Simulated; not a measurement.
# F2H3OScSi: inputs that go wrong

Aim: try 3 inputs for F2H3OScSi as typed, read how each ends, and find what has to change.

The runs use an electronic-structure code, Gaussian basis; the settings change from run to run.

### Step 1. The relaxed structure

An earlier PBE0-D4 in a triple-zeta def2 set relaxation fixed the geometry.

SMILES `[F][Sc]([F])[O][SiH3]`, 8 atoms, charge 0, spin multiplicity 1.

Atoms are counted from 1 here; the program's logs count them from 0.

Bond lengths: F1–Sc2 1.843 Å, Sc2–F3 1.843 Å, Sc2–O4 1.879 Å, O4–Si5 1.634 Å, Si5–H6 1.488 Å, Si5–H7 1.487 Å, Si5–H8 1.488 Å. Angles: F1–Sc2–F3 119.8°, F1–Sc2–O4 120.0°, F3–Sc2–O4 120.1°, Sc2–O4–Si5 179.3°, O4–Si5–H6 110.1°, O4–Si5–H7 110.4°, O4–Si5–H8 109.9°, H6–Si5–H7 108.7°, H6–Si5–H8 108.9°, H7–Si5–H8 108.8°.

### Step 2. Attempt 1

File in.yaml:

```yaml
crystal:
  periodic: [false, false, false]
  atoms:
    - {symbol: D, position_ang: [1.598482, -1.061608, 2.659958]}
    - {symbol: Sc, position_ang: [1.255390, -1.314453, 0.852821]}
    - {symbol: F, position_ang: [2.072303, -2.571751, -0.124446]}
    - {symbol: O, position_ang: [0.020002, -0.048211, 0.010027]}
    - {symbol: Si, position_ang: [-1.036447, 1.005571, -0.665748]}
    - {symbol: H, position_ang: [-2.281758, 1.136790, 0.089766]}
    - {symbol: H, position_ang: [-1.345188, 0.482695, -2.020718]}
    - {symbol: H, position_ang: [-0.366674, 2.327621, -0.820538]}
basis:
  gaussian: {orbitals: cc-pVTZ}
total_charge: -1
magnetization: {spin_polarized: true, initial_magnetization: 1}
hamiltonian: {xc: {name: revPBE0}, dispersion: d3bjatm}
accuracy: high
output: {forces: true}
```

Launch:

```sh
$ dft run in.yaml --threads 4 --pin off --events-out ev --progress --plain --max-ram 10444MiB
```

Standard output:

```text
Error: YAML parse error: error: line 4 column 16: `D` is not an element symbol (H … Og, case-exact)
 --> <input>:4:16
  |
2 |   periodic: [false, false, false]
3 |   atoms:
4 |     - {symbol: D, position_ang: [1.598482, -1.061608, 2.659958]}
  |                ^ `D` is not an element symbol (H … Og, case-exact)
5 |     - {symbol: Sc, position_ang: [1.255390, -1.314453, 0.852821]}
6 |     - {symbol: F, position_ang: [2.072303, -2.571751, -0.124446]}
  |
```

Run time: 0.05 s. Hardware: 4 threads of INTEL XEON PLATINUM 8581C at 2.10GHz, shared host.

What is wrong: The program refused the input. An element symbol is wrong. It also asks for charge -1 and multiplicity 2, another species or state than the molecule above. Its coordinates are also moved off the relaxed structure. Fix: correct the symbol, and set charge and spin to those of the species named.

### Step 3. Attempt 2

File in.yaml:

```yaml
crystal:
  periodic: [true, true, true]
  atoms:
    - {symbol: F, position_ang: [1.614982, -1.057094, 2.653952]}
    - {symbol: Sc, position_ang: [1.248892, -1.232638, 0.856713]}
    - {symbol: F, position_ang: [2.067732, -2.563144, -0.120266]}
    - {symbol: O, position_ang: [0.045646, -0.054793, 0.022699]}
    - {symbol: Si, position_ang: [-0.999265, 0.982232, -0.687198]}
    - {symbol: H, position_ang: [-2.232219, 1.109479, 0.135409]}
    - {symbol: H, position_ang: [-1.376329, 0.492566, -2.040182]}
    - {symbol: H, position_ang: [-0.369438, 2.323382, -0.821137]}
basis:
  gaussian: {orbitals: cc-pVTZ}
hamiltonian: {xc: {name: CAM-B3LYP}, dispersion: d4}
output: {forces: true}
```

Same command.

Standard output:

```text
Error: YAML parse error: error: line 2 column 3: crystal: missing field `lattice` (a structure is typed as `lattice` and `atoms`, a molecule's as `atoms` in Å alone, or read from a run's directory, `checkpoint`)
 --> <input>:2:3
  |
1 | crystal:
2 |   periodic: [true, true, true]
  |   ^ crystal: missing field `lattice` (a structure is typed as `lattice` and `atoms`, a molecule's as `atoms` in Å alone, or read from a run's directory, `checkpoint`)
3 |   atoms:
4 |     - {symbol: F, position_ang: [1.614982, -1.057094, 2.653952]}
  |
```

Wall time 0.05 s (4 threads of INTEL XEON PLATINUM 8581C at 2.10GHz, shared host).

**Diagnosis.** The program refused the input. The molecule is marked periodic without a cell. Fix: set periodic to false, or give a lattice.

### Step 4. Attempt 3

File in.yaml:

```yaml
crystal:
  periodic: [false, false, false]
  atoms:
    - {symbol: F, position_ang: [1.558064, -0.997932, 2.529697]}
    - {symbol: Sc, position_ang: [1.156728, -1.291055, 0.871895]}
    - {symbol: F, position_ang: [2.104341, -2.482705, -0.276077]}
    - {symbol: O, position_ang: [-0.010848, -0.192513, 0.066832]}
    - {symbol: Si, position_ang: [-0.961827, 0.971772, -0.689133]}
    - {symbol: H, position_ang: [-2.204097, 1.111807, 0.094744]}
    - {symbol: H, position_ang: [-1.379515, 0.371420, -2.064909]}
    - {symbol: H, position_ang: [-0.321277, 2.295627, -0.723071]}
basis:
  gaussian: {orbitals: cc-pVDZ}
hamiltonian: {xc: {name: HF}}
correlation: {method: mp2, frozen_orbitals: {F: 9}}
```

Launched as before.

Standard output:

```text
Functional definition: HF
  name "HF"
  cite "Fock, Z. Phys. 61, 126 (1930) doi:10.1007/BF01340294"
  parent pbe
  exchange = exact_x
  correlation = 0
Error: "frozen_orbitals" has no count for Sc
```

It took 0.05 s on 4 threads of INTEL XEON PLATINUM 8581C at 2.10GHz, shared host.

Diagnosis: The program refused the input. Frozen orbitals are typed for one element alone, and the program wants a count for each. Its coordinates are also moved off the relaxed structure. To mend it, leave frozen_orbitals out, or give every element a count that its core really has.

### Step 5. Summary

```
attempt              level    ended                                                                                    cause    time
      1    revPBE0/cc-pVTZ  refused                                                               an element symbol is wrong  0.05 s
      2  CAM-B3LYP/cc-pVTZ  refused                                           the molecule is marked periodic without a cell  0.05 s
      3        MP2/cc-pVDZ  refused  frozen orbitals are typed for one element alone, and the program wants a count for each  0.05 s
```

**Reading.** 3 refused. A refusal costs next to no computing time.

Hardware used for the timed runs behind this: 4 threads of Arm Neoverse V2. The machines were shared with other jobs. The program was a development build.
